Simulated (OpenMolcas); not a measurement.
# Cr³⁺ among point charges: CASSCF and CASPT2 levels and susceptibility, part 2 of 2

Aim: the splitting of the states of Cr³⁺ in the field of 6 point charges, its lowest levels with spin-orbit coupling and its magnetic susceptibility.

OpenMolcas 26.06; ANO-RCC-VDZP, DKH2, active space 3 electrons in 5 orbitals (3d), orbitals: per spin and parity. Surroundings: 6 point charges of -0.5 e arranged as a tetragonal octahedron (D4h), 1.89 Å from the ion, with the axial distance 1.682 Å. Earlier steps stand in the parts before.

## (6) CASPT2: IPEA 0.25, imaginary shift 0.1 (closed shells correlated: 3s 3p)

The input, a.inp:

```
>>> COPY JOB001 $Project.JobIph
&CASPT2
Multistate=10 1 2 3 4 5 6 7 8 9 10
NoMult
Frozen=2 3
IPEA=0.25
Imaginary=0.1
MaxIter=60
WThr=0.0 0.3 0.05
PrWF=0.5
NoMix
>>> COPY JOB002 $Project.JobIph
&CASPT2
Multistate=40 1 2 3 4 5 6 7 8 9 10 11 12 13 14 15 16 17 18 19 20 21 22
23 24 25 26 27 28 29 30 31 32 33 34 35 36 37 38 39 40
NoMult
Frozen=2 3
IPEA=0.25
Imaginary=0.1
MaxIter=60
WThr=0.0 0.3 0.05
PrWF=0.5
NoMix
```

Command:

```console
OMP_NUM_THREADS=1 MOLCAS_MEM=1689 MOLCAS_PROJECT=a pymolcas a.inp > a.log
```

What it wrote:

```text
Orbital specifications:
      -----------------------

      Symmetry species                           1   2
                                                ag  au
      Frozen orbitals                            2   3
      Inactive orbitals                          1   3
      Active orbitals                            5   0
      Secondary orbitals                         7  13
      Deleted orbitals                           0   0
      Number of basis functions                 15  19
Type of calculation                        SS-CASPT2
      Fock operator                              state-specific
      IPEA shift                                 0.25
      Real shift                                 0.00
      Imaginary shift                            0.10
      The input orbitals will be transformed to quasi-canonical
Reference energy:       -1050.3957291622
      E2 (Non-variational):      -0.2542950688
      Shift correction:          -0.0000771781
      E2 (Variational):          -0.2543722469
      Total energy:           -1050.6501014091
      Residual norm:              0.0000004906
      Reference weight:           0.95984
      Contributions to the CASPT2 correlation energy
      Active & Virtual Only:         -0.0156804111
      One Inactive Excited:          -0.1108021311
      Two Inactive Excited:          -0.1278125265
Reference energy:       -1050.3883062954
      E2 (Non-variational):      -0.2535949910
      Shift correction:          -0.0000759279
      E2 (Variational):          -0.2536709189
      Total energy:           -1050.6419772143
      Residual norm:              0.0000005265
      Reference weight:           0.96009
      Contributions to the CASPT2 correlation energy
      Active & Virtual Only:         -0.0153499313
      One Inactive Excited:          -0.1106116706
      Two Inactive Excited:          -0.1276333892
::    CASPT2 Root  1     Total energy:  -1050.65010141
::    CASPT2 Root  2     Total energy:  -1050.64197721
::    CASPT2 Root  3     Total energy:  -1050.64328497
::    CASPT2 Root  4     Total energy:  -1050.64328497
::    CASPT2 Root  5     Total energy:  -1050.63633850
::    CASPT2 Root  6     Total energy:  -1050.63570790
::    CASPT2 Root  7     Total energy:  -1050.63570790
::    CASPT2 Root  8     Total energy:  -1050.57713317
::    CASPT2 Root  9     Total energy:  -1050.57713315
::    CASPT2 Root 10     Total energy:  -1050.56958203
Orbital specifications:
      -----------------------

      Symmetry species                           1   2
                                                ag  au
      Frozen orbitals                            2   3
      Inactive orbitals                          1   3
      Active orbitals                            5   0
      Secondary orbitals                         7  13
      Deleted orbitals                           0   0
      Number of basis functions                 15  19
Type of calculation                        SS-CASPT2
      Fock operator                              state-specific
      IPEA shift                                 0.25
      Real shift                                 0.00
      Imaginary shift                            0.10
      The input orbitals will be transformed to quasi-canonical
Reference energy:       -1050.3093353816
      E2 (Non-variational):      -0.2667941623
      Shift correction:          -0.0000987336
      E2 (Variational):          -0.2668928958
      Total energy:           -1050.5762282774
      Residual norm:              0.0000006766
      Reference weight:           0.95547
      Contributions to the CASPT2 correlation energy
      Active & Virtual Only:         -0.0200946811
      One Inactive Excited:          -0.1160929087
      Two Inactive Excited:          -0.1306065725
Reference energy:       -1050.3092691160
      E2 (Non-variational):      -0.2660105936
      Shift correction:          -0.0000964845
      E2 (Variational):          -0.2661070781
      Total energy:           -1050.5753761940
      Residual norm:              0.0000004655
      Reference weight:           0.95586
      Contributions to the CASPT2 correlation energy
      Active & Virtual Only:         -0.0199476590
      One Inactive Excited:          -0.1155851401
      Two Inactive Excited:          -0.1304777945
::    CASPT2 Root  1     Total energy:  -1050.57622828
::    CASPT2 Root  2     Total energy:  -1050.57537619
::    CASPT2 Root  3     Total energy:  -1050.57603329
::    CASPT2 Root  4     Total energy:  -1050.57405657
::    CASPT2 Root  5     Total energy:  -1050.57405656
::    CASPT2 Root  6     Total energy:  -1050.57393465
::    CASPT2 Root  7     Total energy:  -1050.57041841
::    CASPT2 Root  8     Total energy:  -1050.57076274
::    CASPT2 Root  9     Total energy:  -1050.57076274
::    CASPT2 Root 10     Total energy:  -1050.55080889
::    CASPT2 Root 11     Total energy:  -1050.55080889
::    CASPT2 Root 12     Total energy:  -1050.55317585
::    CASPT2 Root 13     Total energy:  -1050.54574309
::    CASPT2 Root 14     Total energy:  -1050.54574309
::    CASPT2 Root 15     Total energy:  -1050.54630205
::    CASPT2 Root 16     Total energy:  -1050.54483825
::    CASPT2 Root 17     Total energy:  -1050.53978261
::    CASPT2 Root 18     Total energy:  -1050.54641622
::    CASPT2 Root 19     Total energy:  -1050.54641622
::    CASPT2 Root 20     Total energy:  -1050.54334508
::    CASPT2 Root 21     Total energy:  -1050.53735462
::    CASPT2 Root 22     Total energy:  -1050.53735462
::    CASPT2 Root 23     Total energy:  -1050.53942294
::    CASPT2 Root 24     Total energy:  -1050.53897736
::    CASPT2 Root 25     Total energy:  -1050.53897736
::    CASPT2 Root 26     Total energy:  -1050.53652242
::    CASPT2 Root 27     Total energy:  -1050.53475218
::    CASPT2 Root 28     Total energy:  -1050.52790215
::    CASPT2 Root 29     Total energy:  -1050.48116446
::    CASPT2 Root 30     Total energy:  -1050.48036665
```

Time for this run: 1.9 s (1 thread, shared host).

SS-CASPT2: lowest energy less the reference's lowest, -0.2544 hartree; reference weights 0.949 to 0.960.

States without spin-orbit coupling:

```csv
state,degeneracy,E (cm-1),free-ion L (%)
4B1,1,0,F (100)
4E,2,1496,F (100)
4B2,1,1783,F (100)
4A2,1,3021,F (100)
4E,2,3159,F (100)
4E,2,16015,P (99)
2A1,1,16213,G (93)
2A2,1,16256,G (95)
2B1,1,16400,G (89)
2E,2,16690,G (91)
2A1,1,16717,G (98)
2E,2,17413,G (98)
2B2,1,17488,G (96)
4A2,1,17672,P (100)
2A2,1,21273,P (61)
2E,2,21792,H (82)
2E,2,22756,P (48)
2B2,1,22781,H (81)
2E,2,22904,H (66)
2A1,1,23103,H (80)
2B1,1,23430,H (71)
2A2,1,24212,H (94)
2A2,1,24291,H (65)
2E,2,24389,D (66)
```

With spin-orbit coupling:

| E (cm-1) | Degeneracy | Label | 2S+1 | g |
| --- | --- | --- | --- | --- |
| 0 | 2 | E3/2 | 4 | 1.49 2.99 2.99 |
| 2 | 2 | E1/2 | 4 | 0.03 0.03 4.58 |
| 1430 | 2 | E1/2 | 4 | 2.48 2.48 3.02 |
| 1510 | 2 | E3/2 | 4 | 0.78 1.66 1.66 |
| 1560 | 2 | E1/2 | 4 | 0.14 3.46 3.46 |
| 1670 | 2 | E3/2 | 4 | 2.66 3.36 3.36 |
| 1860 | 2 | E3/2 | 4 | 2.03 3.83 3.83 |
| 1920 | 2 | E1/2 | 4 | 0.15 0.15 6.83 |
| 2970 | 2 | E3/2 | 4 | 1.43 1.43 2.21 |
| 3060 | 2 | E3/2 | 4 | 0.85 0.85 1.50 |
| 3150 | 2 | E1/2 | 4 | 0.38 3.77 3.77 |
| 3310 | 2 | E3/2 | 4 | 1.43 1.43 1.66 |
| 3460 | 2 | E1/2 | 4 | 0.28 0.28 4.58 |
| 3650 | 2 | E1/2 | 4 | 1.12 1.12 10.45 |
| 15920 | 2 | E1/2 | 4 | 0.63 0.63 3.90 |
| 16020 | 2 | E1/2 | 4 | 0.01 0.40 0.40 |
| 16120 | 2 | E1/2 | 2 | 0.14 0.14 5.59 |
| 16130 | 2 | E3/2 | 4 | 0.02 0.02 4.00 |
| 16260 | 2 | E3/2 | 4 | 0.02 0.02 7.94 |
| 16380 | 2 | E3/2 | 2 | 1.05 1.75 1.75 |
| 16520 | 2 | E1/2 | 2 | 0.15 0.15 8.48 |
| 16590 | 2 | E1/2 | 2 | 1.16 2.99 2.99 |
| 16860 | 2 | E3/2 | 2 | 1.36 3.73 3.73 |
| 17050 | 2 | E1/2 | 2 | 0.11 4.74 4.74 |

Powder χT (cm³ K/mol): 1.00 at 2 K, 1.05 at 5 K, 1.07 at 10 K, 1.08 at 20 K, 1.12 at 50 K, 1.18 at 100 K, 1.24 at 150 K, 1.30 at 200 K, 1.36 at 250 K, 1.41 at 300 K.

## (7) The methods side by side

A. CASSCF
B. SS-CASPT2, IPEA 0.25, imaginary shift 0.1 (closed shells correlated: 3s 3p)

| method | ground state | first state of that spin (cm-1) | first gap with spin-orbit (cm-1) | χT at 300 K |
| --- | --- | --- | --- | --- |
| A | 4B1 | 4B2 1629 | 11.7 | 1.47 |
| B | 4B1 | 4E 1496 | 2.0 | 1.41 |

## (8) Outcome

The summary covers parts 1 to 2.

| quantity | value |
| --- | --- |
| method | SS-CASPT2, IPEA 0.25, imaginary shift 0.1 (closed shells correlated: 3s 3p) |
| spin-free ground state | 4B1, 1-fold in its orbital part |
| first state of the same spin within the active space | 4E at 1500 cm⁻¹ |
| lowest level | 2-fold E3/2, g = 1.49, 2.99, 2.99 |
| next level | 2.0 cm⁻¹ |
| χT at 300 K | 1.41 cm³ K/mol |
| effective moment at 300 K | 3.36 μB |

Cost by method:

| method | time of its own steps | time with the reference |
| --- | --- | --- |
| A. CASSCF | 7.3 s | 7.3 s |
| B. SS-CASPT2, IPEA 0.25, imaginary shift 0.1, +3s 3p | 1.9 s | 9.1 s |

Times are of one thread on a shared host.

What this shows: The spin-free ground state (4B1) comes to 100 % from free-ion F terms and keeps the highest spin of the shell. χT at 300 K is 1.41, against 1.88 cm³ K/mol for the spin alone, so spin-orbit coupling lowers it. The field of point charges can differ much from that of real complexes. Point charges carry no covalency, so the field is a model and not that of real ligands.

Timing: of two timed runs behind this, the shorter took 1.9 s of wall time and the longer 7.3 s, on one thread (processor not recorded).
